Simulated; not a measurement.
Runs of the program on CuAgO2. The typed cell holds 4 atoms: a = 2.932 Å, b = 3.910 Å, c = 4.486 Å, α = 73.89°, β = 71.42°, γ = 71.78°. The cell comes from a database or a generator and needn't be the stable form of this composition.

| level | share of exact exchange | gap on the mesh (eV) | pressure (GPa) | largest force (eV/Å) |
| --- | --- | --- | --- | --- |
| r2SCAN0 form with a typed share of exact exchange | 0.35 | 2.52 | -6.4 | 1.35 |
| r2SCAN0 form with a typed share of exact exchange | 0.1 | 0.80 | -3.2 | 0.67 |
| r2SCAN0 | 0.25 | 1.79 | -5.1 | (a) |
| r2SCAN0 form with a typed share of exact exchange | 0 | 0.17 | -1.8 | (b) |
| r2SCAN0 form with a typed share of exact exchange | 0.5 | 3.76 | -8.5 | (c) |
| r2SCAN0 form with a typed share of exact exchange | 0.15 | 1.12 | (d) | 0.81 |

Alike in all rows: task single point; potentials or basis built-in PAW; no spin polarisation; cell as given; k mesh 6 × 4 × 4; cutoff (eV) 500; smearing fermi-dirac 0.05 eV; the mesh is coarse, so values aren't converged.

Task: Estimate the missing entries.

Result: (a) 1.09; (b) 0.38; (c) 1.72; (d) -3.9.

Caveats: all runs use coarse meshes; the PAW data sets come from PBE, with cores solved anew for the run's functional, which leaves a small shift of forces and pressure; the thresholds are loose for stress (some runs); forces of over 1 eV/Å show positions far from the minimum, so gaps and moduli don't describe the material at rest (some runs).

A k mesh can miss the band edges, and the runs leave out spin-orbit coupling on Ag.

Run times: 6 timed runs behind this (inputs of 4 atoms) took 4.7 to 95 s of wall time each (median 70 s), on 2 threads of Arm Neoverse V2. Of these: r2SCAN0 single point, 80 s. Launch command: `dft run input.yaml --threads 2 --pin off --max-ram 5632MiB --backend cpu --events-out ev --progress --plain --runs-dir out`. The hosts were shared, and the program was a development build.
